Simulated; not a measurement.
# Cl− with CO₂: structure and interaction energy, part 2 of 3

Gaussian basis. Earlier steps stand in the parts before.

## 6. B2PLYP/def2-TZVPPD

The inputs:

ab/in.yaml

```yaml
crystal:
  periodic: [false, false, false]
  atoms:
    - {symbol: Cl, position_ang: [0.096518, 0.028895, -2.139632]}
    - {symbol: O, position_ang: [0.700489, -0.901405, 0.781150]}
    - {symbol: C, position_ang: [-0.027958, -0.008373, 0.619857]}
    - {symbol: O, position_ang: [-0.769050, 0.880883, 0.738725]}
basis:
  gaussian: {orbitals: "def2-TZVPPD.json"}
total_charge: -1
hamiltonian: {xc: {name: B2PLYP}}
```

a/in.yaml

```yaml
crystal:
  periodic: [false, false, false]
  atoms:
    - {symbol: Cl, position_ang: [0.096518, 0.028895, -2.139632]}
basis:
  gaussian:
    orbitals: "def2-TZVPPD.json"
    ghost_atoms:
      - {symbol: O, position_ang: [0.700489, -0.901405, 0.781150]}
      - {symbol: C, position_ang: [-0.027958, -0.008373, 0.619857]}
      - {symbol: O, position_ang: [-0.769050, 0.880883, 0.738725]}
total_charge: -1
hamiltonian: {xc: {name: B2PLYP}}
```

b/in.yaml

```yaml
crystal:
  periodic: [false, false, false]
  atoms:
    - {symbol: O, position_ang: [0.700489, -0.901405, 0.781150]}
    - {symbol: C, position_ang: [-0.027958, -0.008373, 0.619857]}
    - {symbol: O, position_ang: [-0.769050, 0.880883, 0.738725]}
basis:
  gaussian:
    orbitals: "def2-TZVPPD.json"
    ghost_atoms:
      - {symbol: Cl, position_ang: [0.096518, 0.028895, -2.139632]}
hamiltonian: {xc: {name: B2PLYP}}
```

The same command starts each run, in its folder.

Command:

```sh
dft run in.yaml --threads 2 --pin off --events-out ev --progress --plain --max-ram 5222MiB
```

Output in ab, shortened:

```text
Functional definition: B2PLYP
  name "B2PLYP"
  cite "Grimme, J. Chem. Phys. 124, 034108 (2006) doi:10.1063/1.2148954"
  cite "Becke, Phys. Rev. A 38, 3098 (1988) doi:10.1103/PhysRevA.38.3098"
  cite "Lee, Yang & Parr, Phys. Rev. B 37, 785 (1988) doi:10.1103/PhysRevB.37.785"
[...]
1028 factors; integrals over basis functions are off by at most 1.3e-3 eV
[...]
mean field -17645.17440276 eV, -648.4481989726 hartree, gradient 5.4e-6 eV, S^2 0.000000; 0 other end points of the search recorded, 0 dependent functions left out
8 core orbitals not correlated: weight in the atoms' cores, before any rotation towards them, 1.000 or more for the frozen orbitals, at most 0.000 for the correlated occupied ones
reference -17645.17455298 eV, -648.4482044930 hartree; 12, 12 occupied and 148, 148 virtual orbitals, 1028 factors
second order -27.05577865 eV of doubles, -0.00000000 eV of singles
Total energy: -17652.47961321 eV, -648.7166605050 hartree
```

Output in a, shortened:

```text
[... 5 set-up lines as earlier in the session ...]
[...]
1036 factors; integrals over basis functions are off by at most 1.1e-3 eV
[...]
mean field -12519.61283234 eV, -460.0872854901 hartree, gradient 7.6e-6 eV, S^2 0.000000; 0 other end points of the search recorded, 0 dependent functions left out
5 core orbitals not correlated: weight in the atoms' cores, before any rotation towards them, 1.000 or more for the frozen orbitals, at most 0.000 for the correlated occupied ones
reference -12519.61296302 eV, -460.0872902926 hartree; 4, 4 occupied and 159, 159 virtual orbitals, 1036 factors
second order -6.77718010 eV of doubles, -0.00000000 eV of singles
Total energy: -12521.44280165 eV, -460.1545356219 hartree
```

b printed, shortened:

```text
[... 5 set-up lines as earlier in the session ...]
[...]
1029 factors; integrals over basis functions are off by at most 1.3e-3 eV
[...]
mean field -5125.17854543 eV, -188.3468375737 hartree, gradient 9.3e-6 eV, S^2 0.000000; 0 other end points of the search recorded, 0 dependent functions left out
3 core orbitals not correlated: weight in the atoms' cores, before any rotation towards them, 1.000 or more for the frozen orbitals, at most 0.000 for the correlated occupied ones
reference -5125.17867854 eV, -188.3468424654 hartree; 8, 8 occupied and 157, 157 virtual orbitals, 1029 factors
second order -20.22049056 eV of doubles, -0.00000000 eV of singles
Total energy: -5130.63821099 eV, -188.5474765823 hartree
```

Wall times: 2.7 s (ab), 1.8 s (a), 1.9 s (b) on 2 threads of Intel Xeon 6975P-C, shared host.

Interaction energy, ab − a − b: -9.19 kcal/mol.

## 7. B97M-V/def2-TZVPPD

The same edit goes into each in.yaml of step 6 (ab, a, b):

```diff
-hamiltonian: {xc: {name: B2PLYP}}
+hamiltonian: {xc: {name: B97M-V}}
```

The same command starts each run, in its folder.

Command:

```sh
dft run in.yaml --threads 2 --pin off --events-out ev --progress --plain --max-ram 5222MiB
```

ab printed, shortened:

```text
Functional definition: B97M-V
  name "B97M-V"
  cite "Mardirossian & Head-Gordon, J. Chem. Phys. 142, 074111 (2015) doi:10.1063/1.4907719"
[... 2 set-up lines as earlier in the session ...]
  # Of w^i u^j: cxij and so on, Table III.
[...]
  gx(w, u) = cx00 + cx01*u + cx02*u^2 + (cx10 + cx11*u)*w
[...]
  gos(w, u) = cos00 + cos01*u + cos03*u^3 + cos10*w + cos32*w^3*u^2
[...]
      + integral(e_c_pw_mod_opposite_spin*gos(b97_w_opposite, b97_u_opposite)) + vv10(b, c)
866 factors; their error is unknown
[...]
mean field -17654.81760155 eV, -648.8025799919 hartree, gradient 1.7e-5 eV, S^2 0.000000; 0 other end points of the search recorded, 0 dependent functions left out
reference -17654.81767529 eV, -648.8025827017 hartree; 20, 20 occupied and 148, 148 virtual orbitals, 866 factors
Total energy: -17654.81767529 eV, -648.8025827017 hartree
```

Log of a, shortened:

```text
[... 5 set-up lines as earlier in the session ...]
  # Of w^i u^j: cxij and so on, Table III.
[...]
  gx(w, u) = cx00 + cx01*u + cx02*u^2 + (cx10 + cx11*u)*w
[...]
  gos(w, u) = cos00 + cos01*u + cos03*u^3 + cos10*w + cos32*w^3*u^2
[...]
      + integral(e_c_pw_mod_opposite_spin*gos(b97_w_opposite, b97_u_opposite)) + vv10(b, c)
844 factors; their error is unknown
[...]
mean field -12521.66553277 eV, -460.1627208396 hartree, gradient 2.4e-5 eV, S^2 0.000000; 0 other end points of the search recorded, 0 dependent functions left out
reference -12521.66560261 eV, -460.1627234063 hartree; 9, 9 occupied and 159, 159 virtual orbitals, 844 factors
Total energy: -12521.66560261 eV, -460.1627234063 hartree
```

b printed, shortened:

```text
[... 5 set-up lines as earlier in the session ...]
  # Of w^i u^j: cxij and so on, Table III.
[...]
  gx(w, u) = cx00 + cx01*u + cx02*u^2 + (cx10 + cx11*u)*w
[...]
  gos(w, u) = cos00 + cos01*u + cos03*u^3 + cos10*w + cos32*w^3*u^2
[...]
      + integral(e_c_pw_mod_opposite_spin*gos(b97_w_opposite, b97_u_opposite)) + vv10(b, c)
865 factors; their error is unknown
[...]
mean field -5132.67982438 eV, -188.6225044908 hartree, gradient 6.4e-6 eV, S^2 0.000000; 0 other end points of the search recorded, 0 dependent functions left out
reference -5132.67988779 eV, -188.6225068208 hartree; 11, 11 occupied and 157, 157 virtual orbitals, 865 factors
Total energy: -5132.67988779 eV, -188.6225068208 hartree
```

Wall times: 2.7 s (ab), 2.3 s (a), 2.3 s (b) on 2 threads of Intel Xeon 6975P-C, shared host.

Interaction energy, ab − a − b: -10.89 kcal/mol.

## 8. CCSD(T)/def2-TZVPPD

The same edit goes into each in.yaml of step 7 (ab, a, b):

```diff
-hamiltonian: {xc: {name: B97M-V}}
+correlation: {method: ccsd_t}
```

Each run has its own folder and the same command.

Command:

```sh
dft run in.yaml --threads 2 --pin off --events-out ev --progress --plain --max-ram 5222MiB
```

Log of ab, shortened:

```text
Functional definition: HF
  name "HF"
  cite "Fock, Z. Phys. 61, 126 (1930) doi:10.1007/BF01340294"
[... 1 set-up line as earlier in the session ...]
[...]
1028 factors; integrals over basis functions are off by at most 1.3e-3 eV
[...]
mean field -17613.56865059 eV, -647.2867090037 hartree, gradient 3.3e-6 eV, S^2 0.000000; 0 other end points of the search recorded, 0 dependent functions left out
8 core orbitals not correlated: weight in the atoms' cores, before any rotation towards them, 1.000 or more for the frozen orbitals, at most 0.000 for the correlated occupied ones
reference -17613.56865059 eV, -647.2867090037 hartree; 12, 12 occupied and 148, 148 virtual orbitals, 1028 factors
second order -22.04636702 eV of doubles, -0.00000000 eV of singles
cycle   1  -21.47865741 eV  change    5.7e-1 eV  update   1.3e-1
[...]
cycle  10  -22.20185222 eV  change   -1.0e-5 eV  update   9.6e-6
perturbative correction -1.04864882 eV, -0.0385371332 hartree
Total energy: -17636.81915163 eV, -648.1411491571 hartree
```

Log of a, shortened:

```text
[... 4 set-up lines as earlier in the session ...]
[...]
1036 factors; integrals over basis functions are off by at most 1.1e-3 eV
[...]
mean field -12505.39474761 eV, -459.5647805138 hartree, gradient 3.4e-6 eV, S^2 0.000000; 0 other end points of the search recorded, 0 dependent functions left out
5 core orbitals not correlated: weight in the atoms' cores, before any rotation towards them, 1.000 or more for the frozen orbitals, at most 0.000 for the correlated occupied ones
reference -12505.39474761 eV, -459.5647805138 hartree; 4, 4 occupied and 159, 159 virtual orbitals, 1036 factors
second order -5.57281480 eV of doubles, -0.00000000 eV of singles
cycle   1  -5.88015102 eV  change   -3.1e-1 eV  update   4.0e-2
[...]
cycle   9  -5.99771255 eV  change   -1.9e-6 eV  update   8.5e-6
perturbative correction -0.24921255 eV, -0.0091583925 hartree
Total energy: -12511.64167272 eV, -459.7943507772 hartree
```

b printed, shortened:

```text
[... 4 set-up lines as earlier in the session ...]
[...]
1029 factors; integrals over basis functions are off by at most 1.3e-3 eV
[...]
mean field -5107.84168909 eV, -187.7097198546 hartree, gradient 1.4e-6 eV, S^2 0.000000; 0 other end points of the search recorded, 0 dependent functions left out
3 core orbitals not correlated: weight in the atoms' cores, before any rotation towards them, 1.000 or more for the frozen orbitals, at most 0.000 for the correlated occupied ones
reference -5107.84168909 eV, -187.7097198546 hartree; 8, 8 occupied and 157, 157 virtual orbitals, 1029 factors
second order -16.41424972 eV of doubles, -0.00000000 eV of singles
cycle   1  -15.53919577 eV  change    8.8e-1 eV  update   1.2e-1
[...]
cycle   9  -16.15481416 eV  change   -3.7e-6 eV  update   7.1e-6
perturbative correction -0.78821224 eV, -0.0289662656 hartree
Total energy: -5124.78471549 eV, -188.3323645905 hartree
```

They took 10 s (ab), 4.4 s (a), 6.5 s (b) on 2 threads of Intel Xeon 6975P-C, shared host; peak memory 1.2 GiB.

Interaction energy, ab − a − b: -9.06 kcal/mol.

## 9. MP2/def2-QZVPPD

ab/in.yaml, as its differences from that of step 8:

```diff
@@ -8,4 +8,4 @@
 basis:
-  gaussian: {orbitals: "def2-TZVPPD.json"}
+  gaussian: {orbitals: "def2-QZVPPD.json"}
 total_charge: -1
-correlation: {method: ccsd_t}
+correlation: {method: mp2}
```

a/in.yaml, as its differences from that of step 8:

```diff
@@ -6,3 +6,3 @@
   gaussian:
-    orbitals: "def2-TZVPPD.json"
+    orbitals: "def2-QZVPPD.json"
     ghost_atoms:
@@ -12,2 +12,2 @@
 total_charge: -1
-correlation: {method: ccsd_t}
+correlation: {method: mp2}
```

b/in.yaml, as its differences from that of step 8:

```diff
@@ -8,5 +8,5 @@
   gaussian:
-    orbitals: "def2-TZVPPD.json"
+    orbitals: "def2-QZVPPD.json"
     ghost_atoms:
       - {symbol: Cl, position_ang: [0.096518, 0.028895, -2.139632]}
-correlation: {method: ccsd_t}
+correlation: {method: mp2}
```

The same command starts each run, in its folder.

Command:

```sh
dft run in.yaml --threads 2 --pin off --events-out ev --progress --plain --max-ram 5222MiB
```

Output in ab, shortened:

```text
[... 4 set-up lines as earlier in the session ...]
[...]
1653 factors; integrals over basis functions are off by at most 9.2e-4 eV
[...]
mean field -17614.10221012 eV, -647.3063169546 hartree, gradient 3.5e-6 eV, S^2 0.000000; 0 other end points of the search recorded, 0 dependent functions left out
8 core orbitals not correlated: weight in the atoms' cores, before any rotation towards them, 1.000 or more for the frozen orbitals, at most 0.000 for the correlated occupied ones
reference -17614.10221012 eV, -647.3063169546 hartree; 12, 12 occupied and 254, 254 virtual orbitals, 1653 factors
second order -23.80408624 eV of doubles, -0.00000000 eV of singles
Total energy: -17637.90629636 eV, -648.1811009890 hartree
```

Log of a, shortened:

```text
[... 4 set-up lines as earlier in the session ...]
[...]
1653 factors; integrals over basis functions are off by at most 9.6e-4 eV
[...]
mean field -12505.71720916 eV, -459.5766307571 hartree, gradient 5.8e-6 eV, S^2 0.000000; 0 other end points of the search recorded, 0 dependent functions left out
5 core orbitals not correlated: weight in the atoms' cores, before any rotation towards them, 1.000 or more for the frozen orbitals, at most 0.000 for the correlated occupied ones
reference -12505.71720916 eV, -459.5766307571 hartree; 4, 4 occupied and 265, 265 virtual orbitals, 1653 factors
second order -6.11932899 eV of doubles, -0.00000000 eV of singles
Total energy: -12511.83653815 eV, -459.8015119496 hartree
```

Output in b, shortened:

```text
[... 4 set-up lines as earlier in the session ...]
[...]
1655 factors; integrals over basis functions are off by at most 9.3e-4 eV
[...]
mean field -5108.04801055 eV, -187.7173020286 hartree, gradient 1.2e-6 eV, S^2 0.000000; 0 other end points of the search recorded, 0 dependent functions left out
3 core orbitals not correlated: weight in the atoms' cores, before any rotation towards them, 1.000 or more for the frozen orbitals, at most 0.000 for the correlated occupied ones
reference -5108.04801055 eV, -187.7173020286 hartree; 8, 8 occupied and 263, 263 virtual orbitals, 1655 factors
second order -17.60032832 eV of doubles, -0.00000000 eV of singles
Total energy: -5125.64833888 eV, -188.3641021645 hartree
```

Wall times: 6 s (ab), 3.9 s (a), 4.2 s (b) on 2 threads of Intel Xeon 6975P-C, shared host; peak memory 0.78 GiB.

E(ab) − E(a) − E(b) = -9.72 kcal/mol.

## 10. Hartree-Fock/STO-3G

ab/in.yaml, as its differences from that of step 9:

```diff
@@ -8,4 +8,4 @@
 basis:
-  gaussian: {orbitals: "def2-QZVPPD.json"}
+  gaussian: {orbitals: STO-3G}
 total_charge: -1
-correlation: {method: mp2}
+hamiltonian: {xc: hf}
```

a/in.yaml, as its differences from that of step 9:

```diff
@@ -6,3 +6,3 @@
   gaussian:
-    orbitals: "def2-QZVPPD.json"
+    orbitals: STO-3G
     ghost_atoms:
@@ -12,2 +12,2 @@
 total_charge: -1
-correlation: {method: mp2}
+hamiltonian: {xc: hf}
```

b/in.yaml, as its differences from that of step 9:

```diff
@@ -8,5 +8,5 @@
   gaussian:
-    orbitals: "def2-QZVPPD.json"
+    orbitals: STO-3G
     ghost_atoms:
       - {symbol: Cl, position_ang: [0.096518, 0.028895, -2.139632]}
-correlation: {method: mp2}
+hamiltonian: {xc: hf}
```

The same command starts each run, in its folder.

Command:

```sh
dft run in.yaml --threads 2 --pin off --events-out ev --progress --plain --max-ram 5222MiB
```

Log of ab, shortened:

```text
[... 4 set-up lines as earlier in the session ...]
[...]
308 factors; integrals over basis functions are off by at most 2.8e-5 eV
[...]
mean field -17403.37408317 eV, -639.5622011260 hartree, gradient 6.9e-5 eV, S^2 0.000000; 0 other end points of the search recorded, 0 dependent functions left out
reference -17403.37408317 eV, -639.5622011260 hartree; 20, 20 occupied and 4, 4 virtual orbitals, 308 factors
Total energy: -17403.37408317 eV, -639.5622011260 hartree
```

Output in a, shortened:

```text
[... 4 set-up lines as earlier in the session ...]
[...]
234 factors; integrals over basis functions are off by at most 1.6e-3 eV
[...]
mean field -12367.22338528 eV, -454.4870766040 hartree, gradient 2.6e-5 eV, S^2 0.000000; 0 other end points of the search recorded, 0 dependent functions left out
reference -12367.22338528 eV, -454.4870766040 hartree; 9, 9 occupied and 15, 15 virtual orbitals, 234 factors
Total energy: -12367.22338528 eV, -454.4870766040 hartree
```

Log of b, shortened:

```text
[... 4 set-up lines as earlier in the session ...]
[...]
282 factors; integrals over basis functions are off by at most 1.2e-3 eV
[...]
mean field -5035.78751353 eV, -185.0617777428 hartree, gradient 1.4e-5 eV, S^2 0.000000; 0 other end points of the search recorded, 0 dependent functions left out
reference -5035.78751353 eV, -185.0617777428 hartree; 11, 11 occupied and 13, 13 virtual orbitals, 282 factors
Total energy: -5035.78751353 eV, -185.0617777428 hartree
```

Times: 0.1 s (ab), 0.1 s (a), 0.1 s (b) on 2 threads of Intel Xeon 6975P-C, shared host.

E(ab) − E(a) − E(b) = -8.38 kcal/mol.

## 11. SPW92/def2-SVP

ab/in.yaml, as its differences from that of step 10:

```diff
@@ -8,4 +8,4 @@
 basis:
-  gaussian: {orbitals: STO-3G}
+  gaussian: {orbitals: def2-SVP}
 total_charge: -1
-hamiltonian: {xc: hf}
+hamiltonian: {xc: lda}
```

a/in.yaml, as its differences from that of step 10:

```diff
@@ -6,3 +6,3 @@
   gaussian:
-    orbitals: STO-3G
+    orbitals: def2-SVP
     ghost_atoms:
@@ -12,2 +12,2 @@
 total_charge: -1
-hamiltonian: {xc: hf}
+hamiltonian: {xc: lda}
```

b/in.yaml, as its differences from that of step 10:

```diff
@@ -8,5 +8,5 @@
   gaussian:
-    orbitals: STO-3G
+    orbitals: def2-SVP
     ghost_atoms:
       - {symbol: Cl, position_ang: [0.096518, 0.028895, -2.139632]}
-hamiltonian: {xc: hf}
+hamiltonian: {xc: lda}
```

Each run has its own folder and the same command.

Command:

```sh
dft run in.yaml --threads 2 --pin off --events-out ev --progress --plain --max-ram 5222MiB
```

ab printed, shortened:

```text
Functional definition: SPW92
  name "SPW92"
  cite "Dirac, Proc. Camb. Phil. Soc. 26, 376 (1930) doi:10.1017/S0305004100016108"
  cite "Slater, Phys. Rev. 81, 385 (1951) doi:10.1103/PhysRev.81.385"
  cite "Perdew & Wang, Phys. Rev. B 45, 13244 (1992) doi:10.1103/PhysRevB.45.13244"
[...]
639 factors; their error is unknown
[...]
mean field -17569.08277648 eV, -645.6518832837 hartree, gradient 3.2e-5 eV, S^2 0.000000; 0 other end points of the search recorded, 0 dependent functions left out
reference -17569.08279189 eV, -645.6518838501 hartree; 20, 20 occupied and 40, 40 virtual orbitals, 639 factors
Total energy: -17569.08279189 eV, -645.6518838501 hartree
```

Log of a, shortened:

```text
[... 5 set-up lines as earlier in the session ...]
[...]
507 factors; their error is unknown
[...]
mean field -12478.73840657 eV, -458.5851780488 hartree, gradient 5.0e-6 eV, S^2 0.000000; 0 other end points of the search recorded, 0 dependent functions left out
reference -12478.73842269 eV, -458.5851786413 hartree; 9, 9 occupied and 51, 51 virtual orbitals, 507 factors
Total energy: -12478.73842269 eV, -458.5851786413 hartree
```

Output in b, shortened:

```text
[... 5 set-up lines as earlier in the session ...]
[...]
596 factors; their error is unknown
[...]
mean field -5089.50397667 eV, -187.0358213531 hartree, gradient 2.8e-5 eV, S^2 0.000000; 0 other end points of the search recorded, 0 dependent functions left out
reference -5089.50399014 eV, -187.0358218481 hartree; 11, 11 occupied and 49, 49 virtual orbitals, 596 factors
Total energy: -5089.50399014 eV, -187.0358218481 hartree
```

Times: 0.2 s (ab), 0.2 s (a), 0.2 s (b) on 2 threads of Intel Xeon 6975P-C, shared host.

Interaction energy, ab − a − b: -19.38 kcal/mol.

## 12. wB97M-V/def2-SVP

Each input of step 11 (ab, a, b) changes in the same lines:

```diff
-hamiltonian: {xc: lda}
+hamiltonian: {xc: {name: wB97M-V}}
```

Each run has its own folder and the same command.

Command:

```sh
dft run in.yaml --threads 2 --pin off --events-out ev --progress --plain --max-ram 5222MiB
```

Log of ab, shortened:

```text
[... 5 set-up lines as earlier in the session ...]
  # Of w^i u^j: cxij and so on, Table III.
[...]
  gx(w, u) = 1 - cx + cx01*u + cx10*w
[...]
563 factors; integrals over basis functions are off by at most 1.2e-3 eV
109 factors; integrals over basis functions are off by at most 2.9e-5 eV
[...]
mean field -17645.98299182 eV, -648.4779140727 hartree, gradient 6.4e-5 eV, S^2 0.000000; 0 other end points of the search recorded, 0 dependent functions left out
reference -17645.98301035 eV, -648.4779147533 hartree; 20, 20 occupied and 40, 40 virtual orbitals, 563 factors
Total energy: -17645.98301035 eV, -648.4779147533 hartree
```

a printed, shortened:

```text
[... 5 set-up lines as earlier in the session ...]
  # Of w^i u^j: cxij and so on, Table III.
[...]
  gx(w, u) = 1 - cx + cx01*u + cx10*w
[...]
      + integral(e_c_pw_mod_opposite_spin*gos(b97_w_opposite, b97_u_opposite)) + vv10(b, c)
518 factors; their error is unknown
103 factors; integrals over basis functions are off by at most 3.0e-5 eV
[...]
mean field -12519.00879242 eV, -460.0650874325 hartree, gradient 2.6e-5 eV, S^2 0.000000; 0 other end points of the search recorded, 0 dependent functions left out
reference -12519.00881203 eV, -460.0650881533 hartree; 9, 9 occupied and 51, 51 virtual orbitals, 518 factors
Total energy: -12519.00881203 eV, -460.0650881533 hartree
```

Log of b, shortened:

```text
[... 5 set-up lines as earlier in the session ...]
  # Of w^i u^j: cxij and so on, Table III.
[...]
  gx(w, u) = 1 - cx + cx01*u + cx10*w
[...]
      + integral(e_c_pw_mod_opposite_spin*gos(b97_w_opposite, b97_u_opposite)) + vv10(b, c)
596 factors; their error is unknown
100 factors; integrals over basis functions are off by at most 3.6e-5 eV
[...]
mean field -5126.34239112 eV, -188.3896081141 hartree, gradient 1.7e-5 eV, S^2 0.000000; 0 other end points of the search recorded, 0 dependent functions left out
reference -5126.34240813 eV, -188.3896087392 hartree; 11, 11 occupied and 49, 49 virtual orbitals, 596 factors
Total energy: -5126.34240813 eV, -188.3896087392 hartree
```

They took 1.4 s (ab), 0.95 s (a), 0.9 s (b) on 2 threads of Intel Xeon 6975P-C, shared host.

E(ab) − E(a) − E(b) = -14.57 kcal/mol.

(Part 2 of 3 ends here.)
